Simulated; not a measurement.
# Ti5Sn3: a trial structure relaxed

Where does Ti5Sn3 go from the start given, structure reported for this formula (P6_3/mcm, No. 193)?

Method: DFT PBE, scalar-relativistic, plane waves, PAW.

## 1. The starting structure

Symmetry: P6_3/mcm, No. 193, hexagonal system. Conventional cell: a = 8.049 Å, b = 8.049 Å, c = 5.454 Å, α = 90.00°, β = 90.00°, γ = 120.00°. Ti (site symmetry 32) has 2 Ti at 2.73 Å and 6 Sn at 2.81 Å as nearest neighbours. Ti (site symmetry m2m) has 5 Sn at 2.80 to 3.05 Å and 6 Ti at 3.21 to 3.30 Å as nearest neighbours. Sn (site symmetry m2m) has 9 Ti at 2.80 to 3.05 Å and 2 Sn at 3.17 Å as nearest neighbours.

Coordinates:

```
Ti Sn
1.0
     8.04900    0.00000    0.00000
    -4.02450    6.97064    0.00000
     0.00000    0.00000    5.45400
Ti Sn
10 6
Direct
  0.33333 0.66667 0.00000
  0.66667 0.33333 0.50000
  0.66667 0.33333 0.00000
  0.33333 0.66667 0.50000
  0.23000 0.00000 0.25000
  0.23000 0.23000 0.75000
  0.00000 0.23000 0.25000
  0.77000 0.00000 0.75000
  0.77000 0.77000 0.25000
  0.00000 0.77000 0.75000
  0.60000 0.00000 0.25000
  0.60000 0.60000 0.75000
  0.00000 0.60000 0.25000
  0.40000 0.00000 0.75000
  0.40000 0.40000 0.25000
  0.00000 0.40000 0.75000
```

## 2. Quick check of gap, pressure and forces

input.yaml reads:

```yaml
crystal:
  lattice:
    - [8.0490006603, 0.0, 0.0]
    - [-4.0245003302, 6.9706390469, 0.0]
    - [0.0, 0.0, 5.454]
  atoms:
    - { symbol: Ti, position: [0.3333333333, 0.6666666667, 0.0] }
    - { symbol: Ti, position: [0.6666666667, 0.3333333333, 0.5] }
    - { symbol: Ti, position: [0.6666666667, 0.3333333333, 0.0] }
    - { symbol: Ti, position: [0.3333333333, 0.6666666667, 0.5] }
    - { symbol: Ti, position: [0.23, 0.0, 0.25] }
    - { symbol: Ti, position: [0.23, 0.23, 0.75] }
    - { symbol: Ti, position: [0.0, 0.23, 0.25] }
    - { symbol: Ti, position: [0.77, 0.0, 0.75] }
    - { symbol: Ti, position: [0.77, 0.77, 0.25] }
    - { symbol: Ti, position: [0.0, 0.77, 0.75] }
    - { symbol: Sn, position: [0.6, 0.0, 0.25] }
    - { symbol: Sn, position: [0.6, 0.6, 0.75] }
    - { symbol: Sn, position: [0.0, 0.6, 0.25] }
    - { symbol: Sn, position: [0.4, 0.0, 0.75] }
    - { symbol: Sn, position: [0.4, 0.4, 0.25] }
    - { symbol: Sn, position: [0.0, 0.4, 0.75] }
basis:
  ecutwfc: 420
kpoints:
  mp_grid: { grid: [3, 3, 4] }
hamiltonian:
  xc: pbe
scf:
  occupations: { method: gaussian, width: 0.1 }
  lower_state_search: "off"
output:
  forces: true
  stress: true
  eigenvalues: true
```

Run with:

```sh
$ dft run input.yaml --threads 1 --pin off --max-ram 2560MiB --backend cpu --events-out ev --progress --plain --runs-dir out
```

Standard output, cut to the lines that bear on the results:

```text
[...]
SCF converged after 8 iterations
Free energy (F): -61147.423595 eV
[...]
E sigma→0 (E₀):  -61147.381874 eV
Entropy (-TS):   -0.083441 eV (-5.215 meV/atom)
Fermi energy:    13.552698 eV
[...]
--- Forces (eV/Å), atoms counted from 1 ---
  atom   1  Ti     0.00000000     0.00000000     0.00000000
  atom   2  Ti     0.00000000     0.00000000     0.00000000
  atom   3  Ti    -0.00000000    -0.00000000    -0.00000000
  atom   4  Ti    -0.00000000    -0.00000000    -0.00000000
  atom   5  Ti     0.24798051     0.00000000     0.00000000
  atom   6  Ti     0.12399025     0.21475742    -0.00000000
  atom   7  Ti    -0.12399025     0.21475742     0.00000000
  atom   8  Ti    -0.24798051    -0.00000000    -0.00000000
[...]
--- Stress (GPa, compression-positive) ---
        0.886867      -0.000000       0.000000
       -0.000000       0.886867       0.000000
        0.000000       0.000000      -0.903864
  P = ⅓ Tr σ = 0.2900 GPa (2.900 kbar)
--- Band table (eV; the first three rows and the last of 9) ---
[...]
```

Wall time 11 s (1 thread of Intel Xeon 6975P-C (Granite Rapids), shared host); peak memory 0.78 GiB.

The probe gives pressure 0.3 GPa, largest force 0.42 eV/Å, gap on this mesh none (metal). Stress or forces are large, so a loose relaxation on a coarse mesh comes first.

## 3. Coarse relaxation

input.yaml, as its differences from that of step 2:

```diff
@@ -35 +35,6 @@
   eigenvalues: true
+relax:
+  adjacent_minimum: "off"
+  f_tol: 0.04
+  max_steps: 70
+  cell: { stress_tol: 0.4 }
```

Run with:

```sh
$ dft run input.yaml --threads 1 --pin off --max-ram 2560MiB --backend cpu --events-out ev --progress --plain --runs-dir out
```

Standard output:

```text
Warning: RAYON_NUM_THREADS=1 ignored (pool sized by the plan → 1); use --threads N
Engine: dft, x86_64-unknown-linux-gnu
Pseudopotentials: kind: paw
Pseudopotential: Ti, paw, valence charge 12, recommended cutoff 420 eV (normal), Ti.paw
Pseudopotential: Sn, paw, valence charge 14, recommended cutoff 420 eV (normal), Sn.paw
Functional definition: PBE
  parameter kappa = 0.804
  parameter beta = 0.06672455060314922
  exchange = pbe_x(kappa = kappa, mu = beta*pi^2/3)
  correlation = pbe_c(beta = beta)
Crystal: 16 atoms, lattice volume = 306.006 Å³
Basis set: ecut = 420 eV, 6037 PW (Γ), exchange–correlation on 108×108×80 points (8 copies of the dense FFT grid, shifted against one another)
Bands: 123, of which v1, the nominal top of the filled ones, is band 102 counted from 1 (101 counted from 0)
Symmetry: 24 space group operations
Space group: P63/mcm (ITA 193), of the structure as read, at distance tolerance 6.7e-5 Å
k-points: 9 of 36
Non-local potential: Ti, projectors of the file, l = 0: 3, l = 1: 2, l = 2: 3, l = 3: 1
Non-local potential: Sn, projectors of the file, l = 0: 2, l = 1: 2, l = 2: 2, l = 3: 2
PAW form: soft (Blöchl's): semilocal exchange-correlation on the pseudo side does not see the compensation charge
PAW one-centre angular grid: Ti, 590 points (default); XC on 64 Gauss nodes
PAW one-centre angular grid: Sn, 590 points (default); XC on 64 Gauss nodes
Initial density: superposition of atomic densities (neutral atoms: chi_scale 0, normalization atom), corrected by the library's trained network
Initial wavefunctions: pseudopotential atomic-orbital guess
Functional: x = pbe(κ = 0.804, μ = 0.2195149727645171), c = pbe(β = 0.06672455060314922)
SCF iter   1: F=—  HF=-61147.429553 eV  |F-HF|=—  |Δ(HF+E_count)|=         —  Δρ=4.89e-3  dr2=1.39e-1  ethr=1.77e-3  ⟨swp⟩=6.1  Hψ=4501  notcnv=0
preconditioner: auto → Kerker (q_TF=auto, 2.550 Å⁻¹)  [metal: Δε(μ)=0.042 eV  Ē_g=12.781 eV  σ=0.100 eV  W_gap=0.23  n_scr=82 (ndim 8)  ℏωp=23.6 eV  f_vac=0.000  D(μ)=15.83/eV (n_scr^D=148)]
SCF iter   2: F=—  HF=-61147.425317 eV  |F-HF|=—  |Δ(HF+E_count)|=   4.24e-3  Δρ=2.25e-3  dr2=2.66e-2  ethr=6.81e-5  ⟨swp⟩=1.7  Hψ=1300  notcnv=0  defer=1
SCF iter   3: F=—  HF=-61147.423915 eV  |F-HF|=—  |Δ(HF+E_count)|=   1.40e-3  Δρ=5.41e-4  dr2=1.30e-3  ethr=1.30e-5  ⟨swp⟩=2.0  Hψ=1231  notcnv=0  defer=1
SCF iter   4: F=—  HF=-61147.423765 eV  |F-HF|=—  |Δ(HF+E_count)|=   1.51e-4  Δρ=2.48e-4  dr2=2.97e-4  ethr=6.38e-7  ⟨swp⟩=2.0  Hψ=1804  notcnv=0  defer=1
SCF iter   5: F=—  HF=-61147.423680 eV  |F-HF|=—  |Δ(HF+E_count)|=   8.44e-5  Δρ=6.44e-5  dr2=3.43e-5  ethr=1.46e-7  ⟨swp⟩=2.0  Hψ=1268  notcnv=0  defer=1
SCF iter   6: F=—  HF=-61147.423595 eV  |F-HF|=—  |Δ(HF+E_count)|=   8.51e-5  Δρ=2.21e-5  dr2=1.82e-6  ethr=1.68e-8  ⟨swp⟩=2.0  Hψ=1242  notcnv=0  defer=1
SCF iter   7: F=—  HF=-61147.423595 eV  |F-HF|=—  |Δ(HF+E_count)|=   2.45e-7  Δρ=8.52e-6  dr2=2.51e-7  ethr=8.92e-10  ⟨swp⟩=2.0  Hψ=1595  notcnv=0  defer=1
SCF iter   8: F=-61147.423595 eV  HF=-61147.423595 eV  |F-HF|=3.90e-9  |Δ(HF+E_count)|=   2.06e-8  Δρ=1.94e-6  dr2=1.24e-8  ethr=4.90e-11  ⟨swp⟩=11.0  Hψ=4354  notcnv=0
SCF 1 converged in 8 iterations: F = -61147.423595 eV  dr2 = 1.24e-8
relax step   1: F+E_penalty+E_count = -61147.42359481 eV  Δ(F+E_penalty+E_count) = +0.000e0 eV  max|allowed force component| = 4.174e-1 eV/Å  Δτ_max = 0.0000 Å  P = +0.290 GPa  Ω = 306.006 Å³  (8 SCF iters, dr2 threshold 1.00e-7 eV, accepted)
[... 14 lines left out ...]
relax step   2: F+E_penalty+E_count = -61147.51704395 eV  Δ(F+E_penalty+E_count) = -9.345e-2 eV  max|allowed force component| = 3.454e-1 eV/Å  Δτ_max = 0.1090 Å  P = -0.959 GPa  Ω = 310.696 Å³  energy of the carried Pulay correction = -1.018e-3 eV  (7 SCF iters, dr2 threshold 1.60e-6 eV, accepted)
[... 12 lines left out ...]
relax step   3: F+E_penalty+E_count = -61147.59470904 eV  Δ(F+E_penalty+E_count) = -7.767e-2 eV  max|allowed force component| = 1.731e-2 eV/Å  Δτ_max = 0.0412 Å  P = -0.152 GPa  Ω = 308.133 Å³  energy of the carried Pulay correction = -4.635e-4 eV  (6 SCF iters, dr2 threshold 1.60e-6 eV, accepted)
[... 13 lines left out ...]
relax step   4: F+E_penalty+E_count = -61147.59510324 eV  Δ(F+E_penalty+E_count) = -3.942e-4 eV  max|allowed force component| = 1.733e-2 eV/Å  Δτ_max = 0.0000 Å  P = -0.152 GPa  Ω = 308.133 Å³  stress off target by 1.97e-1 GPa  SCF on the basis re-selected at this cell (its energy is not comparable with the rows above)  (6 SCF iters)
basis re-selected at this cell: Δ(F+E_penalty+E_count) = -3.942e-4 eV, ΔP = +0.000 GPa vs the last step (what re-selecting the basis moved, of the pressure what is left beyond the Pulay correction that the steps carried, after the strain that the cell walked since its last selection, with what the two solves' SCF thresholds leave and, on support functions, any second-order correction that the steps lacked; it is no measure of the basis error at this ecutwfc). The dense FFT grid was sized anew with the basis: this SCF ran on 60×60×40 points, the steps before it on 54×54×40, so part of this shift can come from that change (see relax.cell in the input reference). This SCF's stress stands 1.97e-1 GPa from its target on what of the cell is left free (relax.cell.stress_tol is 4.00e-1 GPa) and its largest allowed force component is 1.73e-2 eV/Å (relax.f_tol is 4.00e-2 eV/Å): within both
SCF converged after 6 iterations
Free energy (F): -61147.595103 eV
Harris-Foulkes:  -61147.595103 eV  (|F-HF|=2.18e-11)
Internal energy: -61147.536581 eV  (E = F + TS)
E sigma→0 (E₀):  -61147.565842 eV
Entropy (-TS):   -0.058522 eV (-3.658 meV/atom)
Fermi energy:    13.410222 eV
--- Per-component energies (eV) ---
  E_band       = -1846.711600
  E_kinetic    = 3853.543898
  E_local      = -12914.226064  (includes V_loc(G=0)·N_el)
  E_nonlocal   = -102.994279
  E_hartree    = 6493.427276
  E_xc         = -3272.054238
  E_vxc        = -1800.843391  (∫ρ·V_xc dr)
  E_paw        = -35312.163927  (= ΣΔE_a)
  E_vpaw       = -3869.047798  (= ΣTr[D̂ρ^β])
  E_aug_tail   = 0.001251  (compensation charges beyond the density's cutoff)
  E_ewald      = -19893.070498
  E_smearing   = -0.058522  (= −TS)
  E_closure    = 0.000000  (closes the sum)
  Σ components = -61147.595103   (vs F -61147.595103, Δ=0.00e0)
--- Forces (eV/Å), atoms counted from 1 ---
  atom   1  Ti     0.00000000     0.00000000     0.00000000
  atom   2  Ti     0.00000000     0.00000000    -0.00000000
  atom   3  Ti    -0.00000000    -0.00000000    -0.00000000
  atom   4  Ti    -0.00000000    -0.00000000     0.00000000
  atom   5  Ti    -0.00545062    -0.00000000    -0.00000000
  atom   6  Ti    -0.00272531    -0.00472038    -0.00000000
  atom   7  Ti     0.00272531    -0.00472038    -0.00000000
  atom   8  Ti     0.00545062     0.00000000     0.00000000
  atom   9  Ti     0.00272531     0.00472038     0.00000000
  atom  10  Ti    -0.00272531     0.00472038     0.00000000
  atom  11  Sn     0.01732953     0.00000000    -0.00000000
  atom  12  Sn     0.00866477     0.01500782    -0.00000000
  atom  13  Sn    -0.00866477     0.01500782    -0.00000000
  atom  14  Sn    -0.01732953    -0.00000000     0.00000000
  atom  15  Sn    -0.00866477    -0.01500782     0.00000000
  atom  16  Sn     0.00866477    -0.01500782     0.00000000
  max |Σ_I F_I| component: 5.20e-18 eV/Å
--- Stress (GPa, compression-positive) ---
       -0.196857      -0.000000      -0.000000
       -0.000000      -0.196857      -0.000000
       -0.000000      -0.000000      -0.061064
  P = ⅓ Tr σ = -0.1516 GPa (-1.516 kbar)
--- Band table (eV; the first three rows and the last of 9) ---
  k-point 0: bands = ["-43.8065", "-43.7989", "-43.7989", "-43.7930", "-43.7923", "-43.7923", "-43.2771", "-43.2770", "-43.1901", "-43.1901", "-20.1367", "-20.1353", "-20.1146", "-20.1037", "-20.1037", "-20.0929", "-20.0929", "-20.0827", "-20.0827", "-20.0505", "-20.0505", "-20.0276", "-19.9969", "-19.9969", "-19.9860", "-19.9744", "-19.9744", "-19.9472", "-19.7386", "-19.7344", "-19.6322", "-19.6322", "-19.6309", "-19.6309", "-19.5549", "-19.5549", "-19.5546", "-19.5546", "-19.0936", "-19.0929", "-7.5612", "-7.5559", "-7.5559", "-7.5420", "-7.5337", "-7.5318", "-7.5278", "-7.5278", "-7.5270", "-7.5270", "-7.5077", "-7.5077", "-7.4873", "-7.4873", "-7.4821", "-7.4796", "-7.4796", "-7.4734", "-7.4734", "-7.4614", "-7.4531", "-7.4530", "-7.4523", "-7.4523", "-7.4357", "-7.4357", "-7.4298", "-7.4298", "-7.4292", "-7.4221", "3.3506", "5.0082", "5.0082", "6.3796", "6.3796", "7.0174", "8.3424", "9.1910", "9.7177", "10.1059", "10.1059", "10.4867", "10.4867", "10.5804", "10.5804", "11.2120", "11.2120", "12.0028", "12.0028", "12.0825", "12.0825", "12.1110", "12.2067", "12.3595", "12.4370", "12.4370", "12.4605", "12.5137", "12.5409", "12.8617", "13.0171", "13.0171", "13.5702", "13.5702", "13.6538", "13.6538", "13.7148", "13.8932", "14.2659", "14.2659", "14.3106", "14.6483", "14.6483", "14.7307", "14.7307", "15.0105", "15.0105", "15.0187", "15.0187", "15.2837", "15.3660", "15.3660", "15.3738"]
[... 3 lines left out ...]
--- Relaxed structure (3 steps of the walk, 3 accepted, 1 SCFs on fresh bases) ---
  F+E_penalty+E_count = -61147.59510324 eV   max|allowed force component| = 1.733e-2 eV/Å   (the final SCF, on the basis selected at the relaxed cell)
  cell:  # Å, volume = 308.1326 Å³
    - [8.088844602241249, 2.9010510187578477e-11, 2.985913852158529e-19]
    - [-4.044422301145747, 7.005144912791048, -1.4929569260885428e-19]
    - [2.0232541699235935e-19, -3.117518584505596e-34, 5.4379360711076945]
  atoms:
    - { symbol: Ti, position: [0.33333333333333326, 0.6666666666666669, -2.148595817949606e-34] }
    - { symbol: Ti, position: [0.6666666666666667, 0.3333333333333333, 0.5] }
    - { symbol: Ti, position: [0.6666666666666667, 0.3333333333333333, 1.986115255149337e-34] }
    - { symbol: Ti, position: [0.33333333333333326, 0.6666666666666669, 0.5] }
    - { symbol: Ti, position: [0.24242452512959844, -2.0704737294701936e-19, 0.25] }
    - { symbol: Ti, position: [0.2424245251295984, 0.24242452512959844, 0.75] }
    - { symbol: Ti, position: [-4.1639616647078546e-17, 0.24242452512959842, 0.25] }
    - { symbol: Ti, position: [0.7575754748704018, 1.2024932506904145e-18, 0.75] }
    - { symbol: Ti, position: [0.7575754748704018, 0.7575754748704019, 0.25] }
    - { symbol: Ti, position: [-5.552991090216335e-17, 0.7575754748704017, 0.75] }
    - { symbol: Sn, position: [0.6084267398472667, 3.3576705317648327e-19, 0.25] }
    - { symbol: Sn, position: [0.6084267398472667, 0.6084267398472667, 0.75] }
    - { symbol: Sn, position: [-5.5517404454893e-17, 0.6084267398472666, 0.25] }
    - { symbol: Sn, position: [0.39157326015273347, 6.596788245669117e-19, 0.75] }
    - { symbol: Sn, position: [0.39157326015273347, 0.39157326015273347, 0.25] }
    - { symbol: Sn, position: [-1.8759670905522164e-20, 0.39157326015273347, 0.75] }
```

It took 54 s on 1 thread of Intel Xeon 6975P-C (Granite Rapids), shared host; peak memory 0.81 GiB.

The steps of the relaxation:

| step | energy from step 1 (eV/cell) | largest force component (eV/Å) | pressure (GPa) | volume (Å³) |
| --- | --- | --- | --- | --- |
| 1 | 0.0000 | 0.4174 | 0.29 | 306.01 |
| 2 | -0.0934 | 0.3454 | -0.96 | 310.70 |
| 3 | -0.1711 | 0.0173 | -0.15 | 308.13 |
| 4 | -0.1715 | 0.0173 | -0.15 | 308.13 |

Step 1 is the start. Step 4 repeats the geometry before it on a plane-wave basis chosen anew for that cell, so its energy need not be comparable with the rows above.

|  | before | after | change |
| --- | --- | --- | --- |
| a (Å) | 8.049 | 8.089 | +0.5 % |
| b (Å) | 8.049 | 8.089 | +0.5 % |
| c (Å) | 5.454 | 5.438 | -0.3 % |
| volume (Å³/atom) | 19.13 | 19.26 | +0.7 % |
| shortest distance (Å) | 2.727 | 2.719 | -0.3 % |
| space group (0.01 Å) | P6_3/mcm | P6_3/mcm | same |

The run keeps the 24 symmetry operations of the start, so it could not have lowered the symmetry.

(Continued in part 2 of 2.)
